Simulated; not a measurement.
# Ga₂HO (quartet): geometry optimisation

Aim: relax a generated start of Ga₂HO (quartet) and see which bonds hold.

Program: an electronic-structure code, Gaussian basis. Level of theory: UKS PBE0/def2-TZVP. These are calculated values, not measurements.

## Step 1: Where the work starts

4 atoms, charge 0, spin multiplicity 4.

Atoms are counted from 1 here; the program's logs count them from 0.

Bond lengths: Ga1–O2 1.843 Å, Ga1–H4 1.985 Å, O2–Ga3 1.809 Å. Angles: O2–Ga1–H4 83.8°, Ga1–O2–Ga3 171.5°.

The start was built by rule and, where that kept it together, relaxed with GFN2-xTB. Sticks and bond lists go by distance. No spin-orbit coupling is included. 

## Step 2: The run

in.yaml reads:

```yaml
crystal:
  periodic: [false, false, false]
  atoms:
    - {symbol: Ga, position_ang: [-1.251620, -0.799355, 0.002304]}
    - {symbol: O, position_ang: [0.521482, -0.295155, -0.002675]}
    - {symbol: Ga, position_ang: [2.315018, -0.062828, -0.006011]}
    - {symbol: H, position_ang: [-1.584880, 1.157338, 0.006382]}
basis:
  gaussian: {orbitals: def2-TZVP}
magnetization: {spin_polarized: true, initial_magnetization: 3}
hamiltonian: {xc: pbe0}
relax: {f_tol: 0.004, max_steps: 80}
```

Run with:

```
dft run in.yaml --threads 1 --pin off --events-out ev --progress --plain --max-ram 2176MiB
```

Log, shortened:

```text
Functional definition: PBE0
  name "PBE0"
  cite "Adamo & Barone, J. Chem. Phys. 110, 6158 (1999) doi:10.1063/1.478522"
  cite "Perdew, Burke & Ernzerhof, Phys. Rev. Lett. 77, 3865 (1996) doi:10.1103/PhysRevLett.77.3865"
  parent pbe
[...]
948 factors; integrals over basis functions are off by at most 3.7e-4 eV
[...]
mean field -106800.54851587 eV, -3924.8477659465 hartree, gradient 7.7e-6 eV, S^2 3.772981; 6 other end points of the search recorded, 0 dependent functions left out
[...]
reference -106800.54854298 eV, -3924.8477669428 hartree; 37, 34 occupied and 96, 99 virtual orbitals, 948 factors
relax step   1: F+E_penalty+E_count = -106800.54851587 eV  Δ(F+E_penalty+E_count) = +0.000e0 eV  max|allowed force component| = 1.520e0 eV/Å  Δτ_max = 0.0000 Å  (206 SCF iters, accepted)
[...]
relax step   7: F+E_penalty+E_count = -106801.22873928 eV  Δ(F+E_penalty+E_count) = -2.721e-2 eV  max|allowed force component| = 9.136e-1 eV/Å  Δτ_max = 0.1914 Å  (65 SCF iters, accepted)
[...]
relax step  13: F+E_penalty+E_count = -106801.27583966 eV  Δ(F+E_penalty+E_count) = -1.782e-3 eV  max|allowed force component| = 5.333e-2 eV/Å  Δτ_max = 0.0523 Å  (62 SCF iters, accepted)
[...]
relax step  19: F+E_penalty+E_count = -106801.47881786 eV  Δ(F+E_penalty+E_count) = -1.157e-1 eV  max|allowed force component| = 1.221e0 eV/Å  Δτ_max = 0.1942 Å  (49 SCF iters, accepted)
[...]
relax step  23: F+E_penalty+E_count = -106801.65391625 eV  Δ(F+E_penalty+E_count) = -3.864e-4 eV  max|allowed force component| = 3.652e-2 eV/Å  Δτ_max = 0.0232 Å  (46 SCF iters, accepted)
[...]
relax step  24: F+E_penalty+E_count = -106801.65436211 eV  Δ(F+E_penalty+E_count) = -4.459e-4 eV  max|allowed force component| = 1.452e-3 eV/Å  Δτ_max = 0.0083 Å  (37 SCF iters, accepted)
950 factors; integrals over basis functions are off by at most 5.6e-4 eV
[...]
mean field -106801.65436211 eV, -3924.8884050462 hartree, gradient 2.1e-5 eV, S^2 3.761909; 5 other end points of the search recorded, 0 dependent functions left out
[...]
reference -106801.65439151 eV, -3924.8884061267 hartree; 37, 34 occupied and 96, 99 virtual orbitals, 950 factors
Total energy: -106801.65439151 eV, -3924.8884061267 hartree
Atom 0 at    -0.821483    -0.308559     0.483566 Å, force    -0.000217    -0.000132     0.000837 eV/Å
Atom 1 at     0.927282     0.467050     0.701522 Å, force    -0.000803     0.000820     0.001080 eV/Å
Atom 2 at     1.629229    -0.586603    -0.575218 Å, force     0.001180    -0.000930    -0.001452 eV/Å
Atom 3 at    -1.735028     0.428111    -0.609870 Å, force    -0.000160     0.000242    -0.000465 eV/Å
Dipole moment:     0.318521    -0.267041    -0.291484 e Å
```

Run time: 3.9 min. Hardware: 1 thread of Intel Xeon Platinum 8488C, shared host; peak memory 0.47 GiB.

Along the way: (the energy doesn't fall at every step)

```tsv
step	energy from step 1 (eV)	largest force component (eV/Å)
1	0.0000	1.5199
2	-0.4321	0.8168
3	-0.5461	0.5814
4	-0.5833	0.1343
5	-0.6115	0.2767
6	-0.6530	0.7332
7	-0.6802	0.9136
8	-0.7208	0.2601
9	-0.7245	0.0870
10	-0.7253	0.0056
11	-0.7253	0.0007
12	-0.7255	0.0115
13	-0.7273	0.0533
14	-0.7291	0.0309
15	-0.7274	0.8545
16	-0.7372	0.3490
17	-0.7566	0.6638
18	-0.8146	1.1435
19	-0.9303	1.2211
20	-1.0395	0.8029
21	-1.1011	0.1668
22	-1.1050	0.0564
23	-1.1054	0.0365
24	-1.1058	0.0015
```

The force was under the threshold of 0.004 eV/Å already at step 11, but the program went on to step 24.

Close pairs (by a distance rule), those that changed most:

```tsv
bond	before (Å)	after (Å)	change (Å)
Ga1–Ga3	3.642	2.684	-0.958
Ga1–H4	1.985	1.604	-0.381
Ga1–O2	1.843	1.925	+0.082
O2–Ga3	1.809	1.798	-0.010
```

Mulliken charges at the end point, from the report:

```tsv
atom	value (e)
Ga1	0.13
O2	-0.37
Ga3	0.30
H4	-0.06
```

At the end: Bond lengths: Ga1–O2 1.925 Å, Ga1–Ga3 2.684 Å, Ga1–H4 1.604 Å, O2–Ga3 1.798 Å. Angles: O2–Ga1–Ga3 42.0°, O2–Ga1–H4 114.2°, Ga3–Ga1–H4 107.4°, Ga1–O2–Ga3 92.2°, Ga1–Ga3–O2 45.8°.

## Step 3: Outcome

| quantity | value |
| --- | --- |
| steps | 24 |
| energy gained | 1.106 eV |
| shift from the start (rms) | 0.657 Å |
| total energy | -106801.6544 eV |
| dipole moment | 2.44 D |
| ⟨S²⟩ | 3.762 |

By distance, Ga1–Ga3 formed. Ga1–Ga3 went from 3.642 to 2.684 Å. No vibrations were run, so this is a stationary point, not a proven minimum, and this spin need not be the ground state's.
